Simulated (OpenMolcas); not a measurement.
**V²⁺ among point charges: CASSCF levels and susceptibility**

How does a field of 6 point charges split the states of V²⁺, and what χT follows?

Program: OpenMolcas 26.06. Level of theory: state-averaged CASSCF, spin-orbit coupling by RASSI with atomic mean-field integrals. These are calculated values, not measurements, unless marked.

1 further run of the same task is left out (it didn't finish).

## Step 1: The atom as given

| Quantity | Value |
| --- | --- |
| Species | V²⁺ (vanadium, Z = 23, 21 electrons) |
| Basis | ANO-RCC-VDZP [5s4p2d1f], 34 functions |
| Scalar Hamiltonian | DKH2, point nucleus |
| Inactive shells | 1s 2s 2p 3s 3p |
| Active space | 3 electrons in 5 orbitals (3d) |
| Some configurations of this space | 3d3 |
| Orbitals | optimised for each spin and parity, averaged over all roots |

Outer shells as boxes (Hund's rule):

3d3
```
3d [↑ ][↑ ][↑ ][  ][  ]
```

The ion sits among 6 point charges of -2.2 e arranged as an octahedron (Oh), 1.93 Å from the ion. The active orbitals were held to one l.

The work runs as a chain of OpenMolcas steps in one folder; each step below is one input file. Labels, J, g values, rates, χT and fits are worked out afterwards by a script from the matrices that RASSI stores. The input lists half of the charges; inversion (Group=XYZ) makes the rest.

## Step 2: GATEWAY and SEWARD: basis and integrals

a.inp

```
&GATEWAY
Coord
1

V 0.0 0.0 0.0
Basis=ANO-RCC-VDZP
Group=XYZ
NoMove
AngMom=0.0 0.0 0.0
AMFI
XField
3 Angstrom 0
1.930000 0.000000 0.000000 -2.200000
0.000000 1.930000 0.000000 -2.200000
0.000000 0.000000 1.930000 -2.200000
&SEWARD
```

Launch:

```bash
$ OMP_NUM_THREADS=1 MOLCAS_MEM=1689 MOLCAS_PROJECT=a pymolcas a.inp > a.log
```

The log of the run:

```text
Basis set label: V.ANO-RCC...5S4P2D1F.

      Electronic valence basis set:
      ------------------
      Associated Effective Charge  23.000000 au
      Associated Actual Charge     23.000000 au
      Nuclear Model: Point charge

      Shell  nPrim  nBasis  Cartesian Spherical Contaminant
         s      21       5        X
         p      15       4        X
         d      10       2                 X
         f       6       1                 X
                  Relativistic Douglas-Kroll-Hess integrals:
                    - DKH order of Hamiltonian: 2
                    - DKH order of Properties : 0
                  Atomic mean-field integrals
```

## Step 3: Reference wave functions, quartets of even parity, 10 roots

a.inp

```
&RASSCF
FileOrb=start.orb
Symmetry=1
Spin=4
nActEl=3 0 0
Inactive=3 6
Ras2=5 0
CIRoot=10 10 1
SDav=10
CIMx=300
Iter=120 100
PrWF=0.3
OrbListing=Nothing
MaxOrb=0
SupSym
1
10 4 5 6 7 8 11 12 13 14 15
0
>>> COPY $Project.JobIph JOB001
```

Launch:

```bash
$ OMP_NUM_THREADS=1 MOLCAS_MEM=1689 MOLCAS_PROJECT=a pymolcas a.inp > a.log
```

start.orb holds the contracted functions of the basis, ordered by shell, or the orbitals of the step before.

The log of the run (excerpt; [...] marks lines left out):

```text
[...]
      Number of active orbitals                  5
[...]
      Spin quantum number                      1.5
[...]
      Active orbitals                            5   0
[...]
      Number of CSFs                            10
      Number of root(s) required                10
[...]
      Convergence after  9 iterations
[...]
      Natural orbitals and occupation numbers for root  1
      sym 1:   1.000000  -0.000000   0.000000   1.000000   1.000000
      Natural orbitals and occupation numbers for root  2
      sym 1:   1.000000   0.921531   0.078469   0.078469   0.921531
      Natural orbitals and occupation numbers for root  3
      sym 1:   1.000000   0.073479   0.926521   0.926521   0.073479
::    RASSCF root number  1 Total energy:   -954.74802895
::    RASSCF root number  2 Total energy:   -954.70001846
::    RASSCF root number  3 Total energy:   -954.70001846
[...]
::    RASSCF root number  7 Total energy:   -954.66542046
::    RASSCF root number  8 Total energy:   -954.61405136
::    RASSCF root number  9 Total energy:   -954.61405136
::    RASSCF root number 10 Total energy:   -954.61405136
```

## Step 4: Reference wave functions, doublets of even parity, 40 roots

a.inp

```
&RASSCF
FileOrb=start.orb
Symmetry=1
Spin=2
nActEl=3 0 0
Inactive=3 6
Ras2=5 0
CIRoot=40 40 1
SDav=40
CIMx=300
Iter=120 100
PrWF=0.3
OrbListing=Nothing
MaxOrb=0
SupSym
1
10 4 5 6 7 8 11 12 13 14 15
0
>>> COPY $Project.JobIph JOB002
```

The log of the run (excerpt; [...] marks lines left out):

```text
[...]
      Number of active orbitals                  5
[...]
      Spin quantum number                      0.5
[...]
      Active orbitals                            5   0
[...]
      Number of CSFs                            40
      Number of root(s) required                40
[...]
      Convergence after  8 iterations
[...]
      Natural orbitals and occupation numbers for root  1
      sym 1:   0.959066   0.044970   0.009941   1.008045   0.977979
      Natural orbitals and occupation numbers for root  2
      sym 1:   1.004327   0.009941   0.044970   0.955348   0.985414
      Natural orbitals and occupation numbers for root  3
      sym 1:   0.996049   0.017930   0.033011   0.990939   0.962071
::    RASSCF root number  1 Total energy:   -954.67942746
::    RASSCF root number  2 Total energy:   -954.67942746
::    RASSCF root number  3 Total energy:   -954.67562612
[...]
::    RASSCF root number 27 Total energy:   -954.56206545
::    RASSCF root number 28 Total energy:   -954.54596591
::    RASSCF root number 29 Total energy:   -954.54596591
::    RASSCF root number 30 Total energy:   -954.54596591
```

## Step 5: RASSI: spin-orbit coupling between the states

a.inp

```
&RASSI
NrOfJobIphs=2 10 40
1 2 3 4 5 6 7 8 9 10
1 2 3 4 5 6 7 8 9 10 11 12 13 14 15 16 17 18 19 20 21 22 23 24 25 26 27
28 29 30 31 32 33 34 35 36 37 38 39 40
IphNames
JOB001
JOB002
EJob
SpinOrbit
DIPRint=1.0
SOCoupling=1000.0
Subsets=2
Property=9
'ANGMOM' 1 'ANGMOM' 2 'ANGMOM' 3 'MLTPL  1' 1 'MLTPL  1' 2 'MLTPL  1' 3
'AMFI' 1 'AMFI' 2 'AMFI' 3
SOProperty=3
'ANGMOM' 1 'ANGMOM' 2 'ANGMOM' 3
```

Launch:

```bash
$ OMP_NUM_THREADS=1 MOLCAS_MEM=1689 MOLCAS_PROJECT=a pymolcas a.inp > a.log
```

The log of the run (excerpt; [...] marks lines left out):

```text
SPIN-FREE ENERGIES:
  (Shifted by EMIN (a.u.) =       -954.7480289496)
 SF State       Relative EMIN(au)   Rel lowest level(eV)    D:o, cm**(-1)      L_eff
     1             0.0000000000        0.0000000000              0.0000         2.9
     2             0.0480104907        1.3064320050          10537.0847         2.9
     3             0.0480104907        1.3064320050          10537.0847         2.9
     4             0.0480104907        1.3064320050          10537.0847         2.9
    11             0.0686014942        1.8667417549          15056.2876         3.9
    12             0.0686014942        1.8667417549          15056.2876         3.9
    13             0.0724028261        1.9701812651          15890.5836         4.0
    14             0.0724028261        1.9701812651          15890.5836         4.0
    15             0.0724028261        1.9701812651          15890.5836         4.0
     5             0.0826084920        2.2478915829          18130.4683         2.6
[...]
Eigenvalues of complex Hamiltonian:
   -----------------------------------
  (Shifted by EMIN (a.u.) =       -954.7480289496)
 SO State       Relative EMIN(au)   Rel lowest level(eV)    D:o, cm**(-1)     J-value
     1            -0.0000332873        0.0000000000              0.0000         2.7
     2            -0.0000332873        0.0000000000              0.0000         2.7
     3            -0.0000332873        0.0000000000              0.0000         2.7
     4            -0.0000332873        0.0000000000              0.0000         2.6
     5             0.0477209149        1.2994580412          10480.8359         2.5
     6             0.0477209149        1.2994580412          10480.8359         2.5
     7             0.0478842392        1.3039023217          10516.6815         2.5
     8             0.0478842392        1.3039023217          10516.6815         2.5
     9             0.0478842392        1.3039023217          10516.6815         2.8
    10             0.0478842392        1.3039023217          10516.6815         2.8
    11             0.0481058839        1.3099335801          10565.3268         3.1
[...]
```

These steps: 10 s of run time, 1 thread, shared host.

Spin-free states, with their symmetry labels:

```
state  degeneracy  E (cm-1)  free-ion L (%)
  4A2           1         0         F (100)
  4T2           3     10537         F (100)
   2E           2     15056          G (64)
  2T1           3     15891          G (45)
  4T1           3     18130          F (75)
  2T2           3     21166          D (48)
  2A1           1     23042         G (100)
  2T1           3     26622          H (50)
  2T2           3     26888          G (57)
   2E           2     27939          H (51)
  4T1           3     29405          P (75)
  2T1           3     33109          H (42)
  2T2           3     39175          F (48)
  2T1           3     39994          H (69)
  2A2           1     40814         F (100)
  2T2           3     44348          F (36)
   2E           2     47719          D (62)
  2T1           3     50489          F (75)
   2E           2     67317          D (72)
  2T2           3     70158          D (85)
```

With spin-orbit coupling:

```
E (cm-1)  Degeneracy  Label  2S+1               g
     0.0           4     Γ8     4                
   10481           2     Γ7     4  2.96 2.96 2.96
   10517           4     Γ8     4                
   10565           4     Γ8     4                
   10576           2     Γ6     4  2.38 2.38 2.38
   15064           4     Γ8     2                
   15858           4     Γ8     2                
   15938           2     Γ6     2  0.58 0.58 0.58
   18050           2     Γ7     4  1.39 1.39 1.39
   18060           4     Γ8     4                
   18202           4     Γ8     4                
   18260           2     Γ6     4  3.90 3.90 3.90
   21145           4     Γ8     2                
   21257           2     Γ7     2  1.76 1.76 1.76
   23057           2     Γ6     2  2.15 2.15 2.15
   26534           2     Γ6     2  0.35 0.35 0.35
   26662           4     Γ8     2                
   26870           2     Γ7     2  0.15 0.15 0.15
   26902           4     Γ8     2                
   27940           4     Γ8     2                
   29353           2     Γ6     4  3.13 3.13 3.13
   29391           4     Γ8     4                
   29451           2     Γ7     4  2.23 2.23 2.23
   29463           4     Γ8     4
```

Principal g values are given for doublets only; a zero marks a field direction without first-order Zeeman splitting.

Powder χT (cm³ K/mol): 1.80 at 2 K, 1.80 at 5 K, 1.80 at 10 K, 1.80 at 20 K, 1.81 at 50 K, 1.82 at 100 K, 1.83 at 150 K, 1.84 at 200 K, 1.85 at 250 K, 1.86 at 300 K.

## Step 6: What came out

| quantity | value |
| --- | --- |
| method | CASSCF |
| spin-free ground state | 4A2, 1-fold in its orbital part |
| first state of the same spin within the active space | 4T2 at 10500 cm⁻¹ |
| lowest level | 4-fold Γ8 |
| next level | 10480.8 cm⁻¹ |
| χT at 300 K | 1.86 cm³ K/mol |
| effective moment at 300 K | 3.85 μB |

In words: The spin-free ground state (4A2) comes to 100 % from free-ion F terms and keeps the highest spin of the shell. χT at 300 K is 1.86, against 1.88 cm³ K/mol for the spin alone; near agreement at one temperature doesn't show that the orbital moment is quenched. The field of point charges can differ much from that of real complexes. Point charges carry no covalency, so the field is a model and not that of real ligands.

Time and hardware: a run of the OpenMolcas calculation behind this took 9.3 s of wall time on one thread of Arm Neoverse V2. The machine was shared with other jobs, which can slow a run.
